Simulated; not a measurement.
# F− with C₂H₃N: superposition error and deformation, part 2 of 2

Gaussian basis. The steps go on from the part before.

## (10) PBE0-D4/def2-TZVPPD

The input, free-b/in.yaml:

```yaml
crystal:
  periodic: [false, false, false]
  atoms:
    - {symbol: C, position_ang: [-0.309114, -0.232188, 0.142812]}
    - {symbol: C, position_ang: [0.703024, 0.475469, 0.901256]}
    - {symbol: N, position_ang: [1.505508, 1.036547, 1.502479]}
    - {symbol: H, position_ang: [-1.302085, 0.129848, 0.413325]}
    - {symbol: H, position_ang: [-0.155685, -0.074140, -0.925729]}
    - {symbol: H, position_ang: [-0.255250, -1.301587, 0.351915]}
basis:
  gaussian: {orbitals: "def2-TZVPPD.json"}
hamiltonian: {xc: pbe0, dispersion: d4}
output: {orbitals: {seedname: orbitals}}
```

Run with:

```sh
dft run in.yaml --threads 4 --pin off --events-out ev --progress --plain --max-ram 9574MiB
```

What it wrote, shortened:

```text
Functional definition: PBE0
  name "PBE0"
  cite "Adamo & Barone, J. Chem. Phys. 110, 6158 (1999) doi:10.1063/1.478522"
  cite "Perdew, Burke & Ernzerhof, Phys. Rev. Lett. 77, 3865 (1996) doi:10.1103/PhysRevLett.77.3865"
  parent pbe
  parameter a = 0.25
  parameter kappa = 0.804
  parameter beta = 0.06672455060314922
  exchange = (1 - a)*pbe_x(kappa = kappa, mu = beta*pi^2/3) + a*exact_x
  correlation = pbe_c(beta = beta)
704 factors; their error is unknown
mean field evaluation 1: about -3604.2877 eV, gradient 4.9e1 eV
mean field evaluation 2: about -3601.6097 eV, gradient 5.9e1 eV
mean field evaluation 4: about -3609.3860 eV, gradient 1.7e0 eV
mean field evaluation 8: about -3609.3920 eV, gradient 2.5e-2 eV
mean field evaluation 16: about -3609.3912 eV, gradient 2.7e-5 eV
mean field -3609.39123687 eV, -132.6426814216 hartree, gradient 2.7e-5 eV, S^2 0.000000; 0 other end points of the search recorded, 0 dependent functions left out
reference -3609.39126210 eV, -132.6426823490 hartree; 11, 11 occupied and 151, 151 virtual orbitals, 704 factors
Total energy: -3609.44427256 eV, -132.6446304475 hartree
```

Run time: 0.85 s. Hardware: 4 threads of Arm Neoverse V1, shared host.

Fields of free-b:

The fields below are evaluated on a grid from the run's orbitals.

Frontier orbitals at PBE0-D4/def2-TZVPPD, with the share of their density that lies nearest to each atom:

```tsv
orbital	energy (eV)	lies on
HOMO-1	-9.49	N3 53 %; C2 34 %
HOMO	-9.49	N3 52 %; C2 34 %; H5 7 %
LUMO	0.00	H4, H5, H6 about 27 % each; C2 8 %; N3 7 %
```

ELF in a plane through or near 4 of the atoms.

Values, 10 rows by 14 columns:
```
0.00 0.00 0.00 0.00 0.00 0.00 0.00 0.00 0.00 0.00 0.00 0.00 0.00 0.00
0.00 0.00 0.00 0.00 0.00 0.00 0.00 0.00 0.00 0.00 0.00 0.00 0.00 0.00
0.00 0.00 0.00 0.02 0.04 0.04 0.00 0.00 0.01 0.00 0.00 0.00 0.00 0.00
0.00 0.01 0.20 0.41 0.36 0.39 0.13 0.09 0.24 0.09 0.01 0.00 0.00 0.00
0.00 0.25 0.80 0.92 0.69 0.67 0.69 0.55 0.68 0.33 0.04 0.00 0.00 0.00
0.00 0.34 0.87 0.93 0.28 0.36 0.54 0.44 0.45 0.32 0.03 0.00 0.00 0.00
0.00 0.10 0.56 0.76 0.63 0.66 0.42 0.70 1.00 0.90 0.24 0.00 0.00 0.00
0.00 0.00 0.05 0.18 0.18 0.16 0.02 0.55 0.99 0.93 0.22 0.00 0.00 0.00
0.00 0.00 0.00 0.00 0.01 0.00 0.00 0.05 0.41 0.08 0.00 0.00 0.00 0.00
0.00 0.00 0.00 0.00 0.00 0.00 0.00 0.00 0.00 0.00 0.00 0.00 0.00 0.00
```
The map spans 9.4 Å across and 7.2 Å up, centred on the molecule. Atoms in the plane (x, y in Å): C1 (0.5, 0.0), C2 (-1.0, 0.0), N3 (-2.1, 0.0), H5 (0.9, -1.0).

On the surface of density 0.002 e/bohr³ the electrostatic potential runs from -1.85 V near N3 to 1.59 V near H4.

## (11) B3LYP-D4/def2-TZVPPD

Changes to free-b/in.yaml since step 10:

```diff
@@ -11,3 +11,2 @@
   gaussian: {orbitals: "def2-TZVPPD.json"}
-hamiltonian: {xc: pbe0, dispersion: d4}
-output: {orbitals: {seedname: orbitals}}
+hamiltonian: {xc: {name: B3LYP}, dispersion: d4}
```

Run with:

```sh
dft run in.yaml --threads 4 --pin off --events-out ev --progress --plain --max-ram 9574MiB
```

What it wrote, shortened:

```text
Functional definition: B3LYP
  name "B3LYP"
  cite "Stephens, Devlin, Chabalowski & Frisch, J. Phys. Chem. 98, 11623 (1994) doi:10.1021/j100096a001"
[... 2 set-up lines as earlier in the session ...]
  cite "Vosko, Wilk & Nusair, Can. J. Phys. 58, 1200 (1980) doi:10.1139/p80-159"
[...]
704 factors; their error is unknown
[...]
mean field -3613.98888208 eV, -132.8116417670 hartree, gradient 2.9e-5 eV, S^2 0.000000; 0 other end points of the search recorded, 0 dependent functions left out
reference -3613.98909327 eV, -132.8116495279 hartree; 11, 11 occupied and 151, 151 virtual orbitals, 704 factors
Total energy: -3614.09255987 eV, -132.8154518555 hartree
```

Wall time 0.95 s (4 threads of Arm Neoverse V1, shared host).

## (12) wB97X-V/def2-TZVPPD

Changes to free-b/in.yaml since step 11:

```diff
@@ -11,2 +11,2 @@
   gaussian: {orbitals: "def2-TZVPPD.json"}
-hamiltonian: {xc: {name: B3LYP}, dispersion: d4}
+hamiltonian: {xc: {name: wB97X-V}}
```

Run with:

```sh
dft run in.yaml --threads 4 --pin off --events-out ev --progress --plain --max-ram 9574MiB
```

What it wrote, shortened:

```text
[... 5 set-up lines as earlier in the session ...]
[...]
      + integral(e_c_pw_opposite_spin*poly(b97_u_opposite, cos0, cos1)) + vv10(b, c)
704 factors; their error is unknown
211 factors; integrals over basis functions are off by at most 2.0e-5 eV
[...]
mean field -3612.66808305 eV, -132.7631032977 hartree, gradient 3.3e-5 eV, S^2 0.000000; 0 other end points of the search recorded, 0 dependent functions left out
reference -3612.66808140 eV, -132.7631032371 hartree; 11, 11 occupied and 151, 151 virtual orbitals, 704 factors
Total energy: -3612.66808140 eV, -132.7631032371 hartree
```

Wall time 2.2 s (4 threads of Arm Neoverse V1, shared host).

## (13) wB97M-V/def2-TZVPPD

Changes to free-b/in.yaml since step 12:

```diff
@@ -11,2 +11,2 @@
   gaussian: {orbitals: "def2-TZVPPD.json"}
-hamiltonian: {xc: {name: wB97X-V}}
+hamiltonian: {xc: {name: wB97M-V}}
```

Run with:

```sh
dft run in.yaml --threads 4 --pin off --events-out ev --progress --plain --max-ram 9574MiB
```

What it wrote, shortened:

```text
[... 5 set-up lines as earlier in the session ...]
  # Of w^i u^j: cxij and so on, Table III.
[...]
  gx(w, u) = 1 - cx + cx01*u + cx10*w
  gss(w, u) = css00 + css04*u^4 + css10*w + css20*w^2 + css43*w^4*u^3
  gos(w, u) = cos00 + cos10*w + (cos20 + cos21*u)*w^2 + (cos60 + cos61*u)*w^6
[...]
      + integral(e_c_pw_mod_opposite_spin*gos(b97_w_opposite, b97_u_opposite)) + vv10(b, c)
704 factors; their error is unknown
211 factors; integrals over basis functions are off by at most 2.0e-5 eV
[...]
mean field -3612.39324324 eV, -132.7530031209 hartree, gradient 1.2e-5 eV, S^2 0.000000; 0 other end points of the search recorded, 0 dependent functions left out
reference -3612.39328516 eV, -132.7530046614 hartree; 11, 11 occupied and 151, 151 virtual orbitals, 704 factors
Total energy: -3612.39328516 eV, -132.7530046614 hartree
```

Wall time 2.4 s (4 threads of Arm Neoverse V1, shared host).

## (14) B2PLYP/def2-TZVPPD

Changes to free-b/in.yaml since step 13:

```diff
@@ -11,2 +11,2 @@
   gaussian: {orbitals: "def2-TZVPPD.json"}
-hamiltonian: {xc: {name: wB97M-V}}
+hamiltonian: {xc: {name: B2PLYP}}
```

Run with:

```sh
dft run in.yaml --threads 4 --pin off --events-out ev --progress --plain --max-ram 9574MiB
```

What it wrote, shortened:

```text
[... 5 set-up lines as earlier in the session ...]
[...]
957 factors; integrals over basis functions are off by at most 9.6e-4 eV
[...]
mean field -3606.26545591 eV, -132.5278110901 hartree, gradient 3.9e-6 eV, S^2 0.000000; 0 other end points of the search recorded, 0 dependent functions left out
3 core orbitals not correlated: weight in the atoms' cores, before any rotation towards them, 1.000 or more for the frozen orbitals, at most 0.000 for the correlated occupied ones
reference -3606.26558999 eV, -132.5278160176 hartree; 8, 8 occupied and 151, 151 virtual orbitals, 957 factors
second order -17.21677106 eV of doubles, -0.00000000 eV of singles
Total energy: -3610.91411818 eV, -132.6986462775 hartree
```

Wall time 1.4 s (4 threads of Arm Neoverse V1, shared host).

## (15) BLYP-D4/def2-TZVPPD

Changes to free-b/in.yaml since step 14:

```diff
@@ -11,2 +11,2 @@
   gaussian: {orbitals: "def2-TZVPPD.json"}
-hamiltonian: {xc: {name: B2PLYP}}
+hamiltonian: {xc: {name: BLYP}, dispersion: d4}
```

Run with:

```sh
dft run in.yaml --threads 4 --pin off --events-out ev --progress --plain --max-ram 9574MiB
```

What it wrote:

```text
Functional definition: BLYP
  name "BLYP"
[... 2 set-up lines as earlier in the session ...]
  parameter beta = 0.0042
  parameter a = 0.04918
  parameter b = 0.132
  parameter c = 0.2533
  parameter d = 0.349
  exchange = b88_x(beta = beta)
  correlation = lyp_c(a = a, b = b, c = c, d = d)
704 factors; their error is unknown
mean field evaluation 1: about -3603.5084 eV, gradient 6.6e1 eV
mean field evaluation 2: about -3589.0779 eV, gradient 9.6e1 eV
mean field evaluation 4: about -3612.6319 eV, gradient 5.0e0 eV
mean field evaluation 8: about -3612.6809 eV, gradient 6.5e-2 eV
mean field evaluation 16: about -3612.6809 eV, gradient 6.1e-5 eV
mean field -3612.68091571 eV, -132.7635748894 hartree, gradient 6.1e-5 eV, S^2 0.000000; 0 other end points of the search recorded, 0 dependent functions left out
reference -3612.68120429 eV, -132.7635854944 hartree; 11, 11 occupied and 151, 151 virtual orbitals, 704 factors
Total energy: -3612.82999731 eV, -132.7690535369 hartree
```

It took 0.75 s on 4 threads of Arm Neoverse V1, shared host.

## (16) revPBE-D4/def2-TZVPPD

Changes to free-b/in.yaml since step 15:

```diff
@@ -11,2 +11,2 @@
   gaussian: {orbitals: "def2-TZVPPD.json"}
-hamiltonian: {xc: {name: BLYP}, dispersion: d4}
+hamiltonian: {xc: {name: revPBE}, dispersion: d4}
```

Run with:

```sh
dft run in.yaml --threads 4 --pin off --events-out ev --progress --plain --max-ram 9574MiB
```

What it wrote, shortened:

```text
Functional definition: revPBE
  name "revPBE"
  cite "Zhang & Yang, Phys. Rev. Lett. 80, 890 (1998) doi:10.1103/PhysRevLett.80.890"
[... 1 set-up line as earlier in the session ...]
  parameter kappa = 1.245
[... 3 set-up lines as earlier in the session ...]
704 factors; their error is unknown
mean field evaluation 1: about -3605.0346 eV, gradient 6.0e1 eV
mean field evaluation 2: about -3594.2093 eV, gradient 8.6e1 eV
mean field evaluation 4: about -3612.8615 eV, gradient 4.3e0 eV
mean field evaluation 8: about -3612.9105 eV, gradient 1.0e-1 eV
mean field evaluation 16: about -3612.8909 eV, gradient 4.1e-5 eV
mean field -3612.89093802 eV, -132.7712930668 hartree, gradient 4.1e-5 eV, S^2 0.000000; 0 other end points of the search recorded, 0 dependent functions left out
reference -3612.89098058 eV, -132.7712946309 hartree; 11, 11 occupied and 151, 151 virtual orbitals, 704 factors
Total energy: -3613.13294051 eV, -132.7801864943 hartree
```

It took 0.65 s on 4 threads of Arm Neoverse V1, shared host.

## (17) B97M-V/def2-TZVPPD

Changes to free-b/in.yaml since step 16:

```diff
@@ -11,2 +11,2 @@
   gaussian: {orbitals: "def2-TZVPPD.json"}
-hamiltonian: {xc: {name: revPBE}, dispersion: d4}
+hamiltonian: {xc: {name: B97M-V}}
```

Run with:

```sh
dft run in.yaml --threads 4 --pin off --events-out ev --progress --plain --max-ram 9574MiB
```

What it wrote, shortened:

```text
[... 5 set-up lines as earlier in the session ...]
  # Of w^i u^j: cxij and so on, Table III.
[...]
  gx(w, u) = cx00 + cx01*u + cx02*u^2 + (cx10 + cx11*u)*w
  gss(w, u) = css00 + css02*u^2 + css10*w + (css32*w^3 + css42*w^4)*u^2
  gos(w, u) = cos00 + cos01*u + cos03*u^3 + cos10*w + cos32*w^3*u^2
[...]
      + integral(e_c_pw_mod_opposite_spin*gos(b97_w_opposite, b97_u_opposite)) + vv10(b, c)
704 factors; their error is unknown
[...]
mean field -3613.61503577 eV, -132.7979031681 hartree, gradient 4.0e-5 eV, S^2 0.000000; 0 other end points of the search recorded, 0 dependent functions left out
reference -3613.61508494 eV, -132.7979049754 hartree; 11, 11 occupied and 151, 151 virtual orbitals, 704 factors
Total energy: -3613.61508494 eV, -132.7979049754 hartree
```

Run time: 2.8 s. Hardware: 4 threads of Arm Neoverse V1, shared host.

## (18) HSE06-D4/def2-TZVPPD

Changes to free-b/in.yaml since step 17:

```diff
@@ -11,2 +11,2 @@
   gaussian: {orbitals: "def2-TZVPPD.json"}
-hamiltonian: {xc: {name: B97M-V}}
+hamiltonian: {xc: hse06, dispersion: d4}
```

Run with:

```sh
dft run in.yaml --threads 4 --pin off --events-out ev --progress --plain --max-ram 9574MiB
```

What it wrote, shortened:

```text
Functional definition: HSE06
  name "HSE06"
  cite "Heyd, Scuseria & Ernzerhof, J. Chem. Phys. 118, 8207 (2003) doi:10.1063/1.1564060"
  cite "Krukau, Vydrov, Izmaylov & Scuseria, J. Chem. Phys. 125, 224106 (2006) doi:10.1063/1.2404663"
  cite "Heyd & Scuseria, J. Chem. Phys. 120, 7274 (2004) doi:10.1063/1.1668634"
  cite "Ernzerhof & Perdew, J. Chem. Phys. 109, 3313 (1998) doi:10.1063/1.476928"
[... 2 set-up lines as earlier in the session ...]
[...]
  # The whole range is PBE's own exchange, as in plane waves. The composition of these papers is wPBEh.
[...]
704 factors; their error is unknown
70 factors; integrals over basis functions are off by at most 3.7e-6 eV
[...]
mean field -3609.19030121 eV, -132.6352971725 hartree, gradient 2.6e-5 eV, S^2 0.000000; 0 other end points of the search recorded, 0 dependent functions left out
reference -3609.19033476 eV, -132.6352984054 hartree; 11, 11 occupied and 151, 151 virtual orbitals, 704 factors
Total energy: -3609.23885970 eV, -132.6370816638 hartree
```

It took 0.9 s on 4 threads of Arm Neoverse V1, shared host.

## (19) CCSD(T)/def2-TZVPPD

Changes to free-b/in.yaml since step 18:

```diff
@@ -11,2 +11,2 @@
   gaussian: {orbitals: "def2-TZVPPD.json"}
-hamiltonian: {xc: hse06, dispersion: d4}
+correlation: {method: ccsd_t}
```

Run with:

```sh
dft run in.yaml --threads 4 --pin off --events-out ev --progress --plain --max-ram 9574MiB
```

What it wrote, shortened:

```text
[... 4 set-up lines as earlier in the session ...]
[...]
957 factors; integrals over basis functions are off by at most 9.6e-4 eV
[...]
mean field -3591.32446221 eV, -131.9787396991 hartree, gradient 2.3e-6 eV, S^2 0.000000; 0 other end points of the search recorded, 0 dependent functions left out
3 core orbitals not correlated: weight in the atoms' cores, before any rotation towards them, 1.000 or more for the frozen orbitals, at most 0.000 for the correlated occupied ones
reference -3591.32446221 eV, -131.9787396991 hartree; 8, 8 occupied and 151, 151 virtual orbitals, 957 factors
second order -13.99965392 eV of doubles, -0.00000000 eV of singles
cycle   1  -13.89129694 eV  change    1.1e-1 eV  update   9.1e-2
[...]
cycle   9  -14.39881542 eV  change   -1.2e-5 eV  update   7.9e-6
perturbative correction -0.67750841 eV, -0.0248979748 hartree
Total energy: -3606.40078604 eV, -132.5327843807 hartree
```

Run time: 4 s. Hardware: 4 threads of Arm Neoverse V1, shared host; peak memory 0.9 GiB.

## (20) The split

```tsv
method	interaction with counterpoise (kcal/mol)	without	superposition error	deformation	binding energy
PBE-D4	-34.69	-34.86	0.16	6.44	-28.25
revPBE-D4	-32.75	-32.95	0.19	6.37	-26.39
BLYP-D4	-31.53	-31.70	0.17	6.57	-24.96
r2SCAN-D4	-35.87	-35.95	0.08	7.53	-28.34
B97M-V	-33.02	-33.09	0.07	8.20	-24.82
PBE0-D4	-35.11	-35.17	0.07	7.82	-27.28
B3LYP-D4	-32.67	-32.75	0.08	7.76	-24.91
HSE06-D4	-35.21	-35.27	0.06	7.79	-27.43
wB97X-V	-31.78	-31.84	0.06	8.09	-23.69
wB97M-V	-32.19	-32.24	0.05	8.27	-23.92
B2PLYP	-30.67	-31.14	0.47	7.96	-22.70
Hartree-Fock	-27.26	-27.31	0.04	10.31	-16.96
MP2	-29.71	-31.19	1.48	7.96	-21.75
CCSD	-28.84	-30.18	1.35	8.20	-20.64
CCSD(T)	-29.49	-30.97	1.48	7.77	-21.72
```

## (21) Outcome

What follows sums up all 2 parts.

```
            quantity            value
interaction, CCSD(T)  -29.49 kcal/mol
 superposition error    1.48 kcal/mol
         deformation    7.77 kcal/mol
      binding energy  -21.72 kcal/mol
```

In this basis the superposition error is 1.48 kcal/mol for CCSD(T) and 0.10 kcal/mol on average for the plain functionals: correlated methods borrow far more, since they need many more functions to converge. Deformation takes back 26 % of the interaction.
